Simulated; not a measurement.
# Fe(NH2)2 (FeN2H4) (quintet): a spread of methods and bases

Aim: run Fe(NH2)2 (FeN2H4) (quintet) under a spread of inputs, and see what each costs and gives.

Program: an electronic-structure code, Gaussian basis. Level of theory: the settings change from run to run. These are calculated values, not measurements.

2 further runs of the same task are left out: 1 for a known fault of the program, 1 that didn't finish.

### Step 1. The relaxed structure

An earlier PBE0-D4 in a triple-zeta def2 set relaxation fixed the geometry.

7 atoms, charge 0, spin multiplicity 5.

Atoms are counted from 1 here; the program's logs count them from 0.

Bond lengths: Fe1–N2 1.849 Å, Fe1–N5 1.849 Å, N2–H3 1.009 Å, N2–H4 1.009 Å, N5–H6 1.009 Å, N5–H7 1.009 Å. Angles: N2–Fe1–N5 179.9°, Fe1–N2–H3 125.7°, Fe1–N2–H4 125.8°, H3–N2–H4 108.6°, Fe1–N5–H6 125.7°, Fe1–N5–H7 125.7°, H6–N5–H7 108.6°.

### Step 2. revPBE/def2-mTZVP

Set apart from the defaults: multiplicity 7, atoms shaken by 0.03 Å, density fitting with def2-universal-jkfit, the search for lower states set to off.

File in.yaml:

```yaml
crystal:
  periodic: [false, false, false]
  atoms:
    - {symbol: Fe, position_ang: [-0.006964, -0.007624, 0.009073]}
    - {symbol: N, position_ang: [0.074637, -0.063858, 1.781117]}
    - {symbol: H, position_ang: [0.472178, 0.598008, 2.490669]}
    - {symbol: H, position_ang: [-0.386288, -0.864424, 2.409996]}
    - {symbol: N, position_ang: [-0.029782, 0.113268, -1.890633]}
    - {symbol: H, position_ang: [0.633105, -0.273959, -2.505036]}
    - {symbol: H, position_ang: [-0.780386, 0.502743, -2.429818]}
basis:
  gaussian: {orbitals: def2-mTZVP, fitting: {mean_field: def2-universal-jkfit}}
magnetization: {spin_polarized: true, initial_magnetization: 6}
hamiltonian: {xc: {name: revPBE}}
scf: {lower_state_search: off}
```

Launch:

```sh
dft run in.yaml --threads 2 --pin off --events-out ev --progress --plain --max-ram 4352MiB
```

The program printed:

```text
Functional definition: revPBE
  name "revPBE"
  cite "Zhang & Yang, Phys. Rev. Lett. 80, 890 (1998) doi:10.1103/PhysRevLett.80.890"
  cite "Perdew, Burke & Ernzerhof, Phys. Rev. Lett. 77, 3865 (1996) doi:10.1103/PhysRevLett.77.3865"
  parameter kappa = 1.245
  parameter beta = 0.06672455060314922
  exchange = pbe_x(kappa = kappa, mu = beta*pi^2/3)
  correlation = pbe_c(beta = beta)
these checks for a lower state are left out or cut short: stability, starts, cluster_reference, orbital_swaps, neighbouring_geometries, increment
490 factors; integrals over basis functions are off by at most 4.0e-1 eV
mean field evaluation 1: about -37405.0576 eV, gradient 7.5e1 eV
mean field evaluation 2: about -37092.4024 eV, gradient 3.0e2 eV
mean field evaluation 4: about -37422.0068 eV, gradient 4.2e1 eV
mean field evaluation 8: about -37426.7796 eV, gradient 8.2e-1 eV
mean field evaluation 16: about -37426.7820 eV, gradient 3.4e-4 eV
mean field -37426.78200407 eV, -1375.4088698654 hartree, gradient 4.9e-6 eV, S^2 12.006735; 0 other end points of the search recorded, 0 dependent functions left out
reference -37426.78207080 eV, -1375.4088723179 hartree; 25, 19 occupied and 58, 64 virtual orbitals, 490 factors
Total energy: -37426.78207080 eV, -1375.4088723179 hartree
Checks for a lower state left out: stability, starts, cluster_reference, orbital_swaps, neighbouring_geometries, increment
```

Run time: 0.9 s. Hardware: 2 threads of Intel Xeon Platinum 8375C at 2.90GHz, shared host.

⟨S²⟩ 12.007.

### Step 3. revPBE/def2-SVP

Options: a point charge of 1.00 e beside it, high accuracy.

File in.yaml:

```yaml
crystal:
  periodic: [false, false, false]
  atoms:
    - {symbol: Fe, position_ang: [0.000318, -0.000409, -0.000032]}
    - {symbol: N, position_ang: [0.044655, -0.089645, 1.846298]}
    - {symbol: H, position_ang: [0.468741, 0.590977, 2.458474]}
    - {symbol: H, position_ang: [-0.347880, -0.827939, 2.410276]}
    - {symbol: N, position_ang: [-0.045716, 0.089580, -1.846284]}
    - {symbol: H, position_ang: [0.648865, -0.289508, -2.472006]}
    - {symbol: H, position_ang: [-0.768984, 0.526936, -2.396716]}
basis:
  gaussian: {orbitals: def2-SVP, point_charges: [{charge: 1.00, position_ang: [5.061, -0.158, -0.697]}]}
magnetization: {spin_polarized: true, initial_magnetization: 4}
hamiltonian: {xc: {name: revPBE}}
accuracy: high
scf: {omitted_lower_state_checks: [starts]}
output: {forces: true}
```

Same command.

The program printed (excerpt; [...] marks lines left out):

```text
Functional definition: revPBE
  name "revPBE"
  cite "Zhang & Yang, Phys. Rev. Lett. 80, 890 (1998) doi:10.1103/PhysRevLett.80.890"
  cite "Perdew, Burke & Ernzerhof, Phys. Rev. Lett. 77, 3865 (1996) doi:10.1103/PhysRevLett.77.3865"
[...]
1770 factors; integrals over basis functions are off by at most 2.7e-8 eV
[...]
mean field -37422.28130711 eV, -1375.2434723028 hartree, gradient 1.9e-8 eV, S^2 6.015180; 0 other end points of the search recorded, 0 dependent functions left out
[...]
reference -37422.28131424 eV, -1375.2434725651 hartree; 24, 20 occupied and 55, 59 virtual orbitals, 1770 factors
Total energy: -37422.28131424 eV, -1375.2434725651 hartree
Atom 0 at     0.000318    -0.000409    -0.000032 Å, force    -0.152227     0.001710     0.069461 eV/Å
Atom 1 at     0.044655    -0.089645     1.846298 Å, force     0.223793     0.037940    -1.194645 eV/Å
Atom 2 at     0.468741     0.590977     2.458474 Å, force     0.287061     0.485289     0.540894 eV/Å
Atom 3 at    -0.347880    -0.827939     2.410276 Å, force    -0.407891    -0.513578     0.473605 eV/Å
Atom 4 at    -0.045716     0.089580    -1.846284 Å, force     0.282725    -0.033239     1.151936 eV/Å
Atom 5 at     0.648865    -0.289508    -2.472006 Å, force     0.429982    -0.251841    -0.599282 eV/Å
Atom 6 at    -0.768984     0.526936    -2.396716 Å, force    -0.609104     0.266795    -0.461660 eV/Å
Dipole moment:    -0.158242     0.005438     0.018562 e Å
Checks for a lower state left out: starts
```

It took 9.5 s on 2 threads of Intel Xeon Platinum 8375C at 2.90GHz, shared host.

Largest force 1.216 eV/Å, dipole 0.77 D, ⟨S²⟩ 6.015.

### Step 4. r2SCAN50/cc-pVDZ

Set apart from the defaults: atoms shaken by 0.03 Å, finite nuclei.

File in.yaml:

```yaml
crystal:
  periodic: [false, false, false]
  atoms:
    - {symbol: Fe, position_ang: [-0.057637, -0.049478, 0.059194]}
    - {symbol: N, position_ang: [0.024592, -0.072415, 1.858242]}
    - {symbol: H, position_ang: [0.483989, 0.634392, 2.501892]}
    - {symbol: H, position_ang: [-0.329171, -0.885325, 2.426583]}
    - {symbol: N, position_ang: [-0.033890, 0.056242, -1.846773]}
    - {symbol: H, position_ang: [0.652343, -0.278843, -2.515881]}
    - {symbol: H, position_ang: [-0.763144, 0.589880, -2.404689]}
basis:
  gaussian: {orbitals: cc-pVDZ, nuclear_model: gaussian}
magnetization: {spin_polarized: true, initial_magnetization: 4}
hamiltonian: {xc: {name: r2SCAN50}}
scf: {omitted_lower_state_checks: [starts]}
output: {forces: true}
```

Same command.

The program printed (excerpt; [...] marks lines left out):

```text
Functional definition: r2SCAN50
  name "r2SCAN50"
  cite "Bursch, Neugebauer, Ehlert & Grimme, J. Chem. Phys. 156, 134105 (2022) doi:10.1063/5.0086040"
  cite "Furness, Kaplan, Ning, Perdew & Sun, J. Phys. Chem. Lett. 11, 8208 (2020) doi:10.1021/acs.jpclett.0c02405"
  cite "Furness, Kaplan, Ning, Perdew & Sun, J. Phys. Chem. Lett. 11, 9248 (2020) doi:10.1021/acs.jpclett.0c03077"
  parent r2scan
[...]
911 factors; integrals over basis functions are off by at most 1.2e-3 eV
[...]
mean field -37429.21084300 eV, -1375.4981280500 hartree, gradient 7.9e-10 eV, S^2 6.016075; 0 other end points of the search recorded, 0 dependent functions left out
[...]
reference -37429.21085935 eV, -1375.4981286508 hartree; 24, 20 occupied and 67, 71 virtual orbitals, 911 factors
Total energy: -37429.21085935 eV, -1375.4981286508 hartree
Atom 0 at    -0.057637    -0.049478     0.059194 Å, force     0.127221     0.169818    -2.281941 eV/Å
Atom 1 at     0.024592    -0.072415     1.858242 Å, force     0.284709    -0.113252     3.288765 eV/Å
Atom 2 at     0.483989     0.634392     2.501892 Å, force    -1.020358    -1.607124    -1.203666 eV/Å
Atom 3 at    -0.329171    -0.885325     2.426583 Å, force     0.716005     1.602454    -0.746181 eV/Å
Atom 4 at    -0.033890     0.056242    -1.846773 Å, force    -1.356466     0.954147    -0.496831 eV/Å
Atom 5 at     0.652343    -0.278843    -2.515881 Å, force    -0.244981     0.104256     0.322760 eV/Å
Atom 6 at    -0.763144     0.589880    -2.404689 Å, force     1.493870    -1.110300     1.117094 eV/Å
Dipole moment:    -0.014634    -0.015215     0.108050 e Å
Checks for a lower state left out: starts
```

Wall time 47 s (2 threads of Intel Xeon Platinum 8375C at 2.90GHz, shared host).

Largest force 3.303 eV/Å, dipole 0.53 D, ⟨S²⟩ 6.016.

### Step 5. B3LYP/cc-pVDZ

Options: atoms shaken by 0.15 Å, density fitting with def2-universal-jkfit, D3(BJ) dispersion.

File in.yaml:

```yaml
crystal:
  periodic: [false, false, false]
  atoms:
    - {symbol: Fe, position_ang: [0.128411, 0.295119, -0.195393]}
    - {symbol: N, position_ang: [0.047348, 0.017318, 1.815877]}
    - {symbol: H, position_ang: [0.386354, 0.882688, 2.657694]}
    - {symbol: H, position_ang: [-0.294101, -0.606738, 2.307837]}
    - {symbol: N, position_ang: [-0.084627, -0.108394, -1.784493]}
    - {symbol: H, position_ang: [0.410413, -0.206134, -2.538693]}
    - {symbol: H, position_ang: [-0.466595, 0.535000, -2.479477]}
basis:
  gaussian: {orbitals: cc-pVDZ, fitting: {mean_field: def2-universal-jkfit}}
magnetization: {spin_polarized: true, initial_magnetization: 4}
hamiltonian: {xc: {name: B3LYP}, dispersion: d3bj}
```

Launched as before.

The program printed (excerpt; [...] marks lines left out):

```text
Functional definition: B3LYP
  name "B3LYP"
  cite "Stephens, Devlin, Chabalowski & Frisch, J. Phys. Chem. 98, 11623 (1994) doi:10.1021/j100096a001"
  cite "Becke, Phys. Rev. A 38, 3098 (1988) doi:10.1103/PhysRevA.38.3098"
  cite "Lee, Yang & Parr, Phys. Rev. B 37, 785 (1988) doi:10.1103/PhysRevB.37.785"
  cite "Vosko, Wilk & Nusair, Can. J. Phys. 58, 1200 (1980) doi:10.1139/p80-159"
[...]
490 factors; integrals over basis functions are off by at most 3.4e-1 eV
[...]
mean field -37431.39764365 eV, -1375.5784914917 hartree, gradient 1.0e-5 eV, S^2 6.014389; 6 other end points of the search recorded, 0 dependent functions left out
reference -37431.39789756 eV, -1375.5785008227 hartree; 24, 20 occupied and 67, 71 virtual orbitals, 490 factors
Total energy: -37431.57178683 eV, -1375.5848911353 hartree
```

Wall time 13 s (2 threads of Intel Xeon Platinum 8375C at 2.90GHz, shared host).

⟨S²⟩ 6.014.

### Step 6. HSE06/6-31G*

This run has finite nuclei, D3(BJ) dispersion.

File in.yaml:

```yaml
crystal:
  periodic: [false, false, false]
  atoms:
    - {symbol: Fe, position_ang: [0.000318, -0.000409, -0.000032]}
    - {symbol: N, position_ang: [0.044655, -0.089645, 1.846298]}
    - {symbol: H, position_ang: [0.468741, 0.590977, 2.458474]}
    - {symbol: H, position_ang: [-0.347880, -0.827939, 2.410276]}
    - {symbol: N, position_ang: [-0.045716, 0.089580, -1.846284]}
    - {symbol: H, position_ang: [0.648865, -0.289508, -2.472006]}
    - {symbol: H, position_ang: [-0.768984, 0.526936, -2.396716]}
basis:
  gaussian: {orbitals: "6-31G*", nuclear_model: gaussian}
magnetization: {spin_polarized: true, initial_magnetization: 4}
hamiltonian: {xc: {name: HSE06}, dispersion: d3bj}
scf: {omitted_lower_state_checks: [starts]}
```

The command is unchanged.

The program printed (excerpt; [...] marks lines left out):

```text
Functional definition: HSE06
  name "HSE06"
  cite "Heyd, Scuseria & Ernzerhof, J. Chem. Phys. 118, 8207 (2003) doi:10.1063/1.1564060"
  cite "Krukau, Vydrov, Izmaylov & Scuseria, J. Chem. Phys. 125, 224106 (2006) doi:10.1063/1.2404663"
  cite "Heyd & Scuseria, J. Chem. Phys. 120, 7274 (2004) doi:10.1063/1.1668634"
  cite "Ernzerhof & Perdew, J. Chem. Phys. 109, 3313 (1998) doi:10.1063/1.476928"
  cite "Perdew, Burke & Ernzerhof, Phys. Rev. Lett. 77, 3865 (1996) doi:10.1103/PhysRevLett.77.3865"
  parent pbe
[...]
  # The whole range is PBE's own exchange, as in plane waves. The composition of these papers is wPBEh.
[...]
722 factors; integrals over basis functions are off by at most 1.1e-3 eV
84 factors; integrals over basis functions are off by at most 3.4e-6 eV
[...]
mean field -37418.46113130 eV, -1375.1030834315 hartree, gradient 3.9e-6 eV, S^2 6.019403; 0 other end points of the search recorded, 0 dependent functions left out
reference -37418.46118110 eV, -1375.1030852613 hartree; 24, 20 occupied and 50, 54 virtual orbitals, 722 factors
Total energy: -37418.52531182 eV, -1375.1054420220 hartree
Checks for a lower state left out: starts
```

It took 15 s on 2 threads of Intel Xeon Platinum 8375C at 2.90GHz, shared host.

⟨S²⟩ 6.019.

### Step 7. r2SCANh/6-31G*

This run has atoms shaken by 0.15 Å.

File in.yaml:

```yaml
crystal:
  periodic: [false, false, false]
  atoms:
    - {symbol: Fe, position_ang: [0.038858, -0.130076, -0.219595]}
    - {symbol: N, position_ang: [0.244357, 0.036605, 1.605836]}
    - {symbol: H, position_ang: [0.498473, 0.523747, 2.336490]}
    - {symbol: H, position_ang: [0.085654, -0.850906, 2.282177]}
    - {symbol: N, position_ang: [0.130621, 0.224094, -1.970963]}
    - {symbol: H, position_ang: [0.264309, -0.378266, -2.413244]}
    - {symbol: H, position_ang: [-0.816765, 0.703390, -2.324118]}
basis:
  gaussian: {orbitals: "6-31G*"}
magnetization: {spin_polarized: true, initial_magnetization: 4}
hamiltonian: {xc: {name: r2SCANh}}
scf: {omitted_lower_state_checks: [starts]}
```

Launched as before.

The program printed (excerpt; [...] marks lines left out):

```text
Functional definition: r2SCANh
  name "r2SCANh"
  cite "Bursch, Neugebauer, Ehlert & Grimme, J. Chem. Phys. 156, 134105 (2022) doi:10.1063/5.0086040"
  cite "Furness, Kaplan, Ning, Perdew & Sun, J. Phys. Chem. Lett. 11, 8208 (2020) doi:10.1021/acs.jpclett.0c02405"
  cite "Furness, Kaplan, Ning, Perdew & Sun, J. Phys. Chem. Lett. 11, 9248 (2020) doi:10.1021/acs.jpclett.0c03077"
  parent r2scan
[...]
723 factors; integrals over basis functions are off by at most 1.0e-3 eV
[...]
mean field -37421.76939140 eV, -1375.2246597475 hartree, gradient 8.2e-6 eV, S^2 6.027044; 0 other end points of the search recorded, 0 dependent functions left out
reference -37421.76941464 eV, -1375.2246606017 hartree; 24, 20 occupied and 50, 54 virtual orbitals, 723 factors
Total energy: -37421.76941464 eV, -1375.2246606017 hartree
Checks for a lower state left out: starts
```

Run time: 12 s. Hardware: 2 threads of Intel Xeon Platinum 8375C at 2.90GHz, shared host.

⟨S²⟩ 6.027.

### Step 8. All runs side by side

```tsv
level	charge	multiplicity	geometry	functions	energy (eV)	time
revPBE/def2-mTZVP	0	7	shaken	83	-37426.782	0.9 s
revPBE/def2-SVP	0	5	relaxed, point charge	79	-37422.281	9.5 s
r2SCAN50/cc-pVDZ	0	5	shaken	91	-37429.211	47 s
B3LYP/cc-pVDZ	0	5	shaken	91	-37431.572	13 s
HSE06/6-31G*	0	5	relaxed	74	-37418.525	15 s
r2SCANh/6-31G*	0	5	shaken	74	-37421.769	12 s
```

### Step 9. What came out

```
quantity                     value
    runs                         6
quickest  revPBE/def2-mTZVP, 0.9 s
 slowest    r2SCAN50/cc-pVDZ, 47 s
```

What this shows: The runs differ in state or geometry as well as level, so their energies can't be set against each other. Run time spans a factor of 52, from revPBE/def2-mTZVP to r2SCAN50/cc-pVDZ. The jobs differ in tasks and options as well as level.
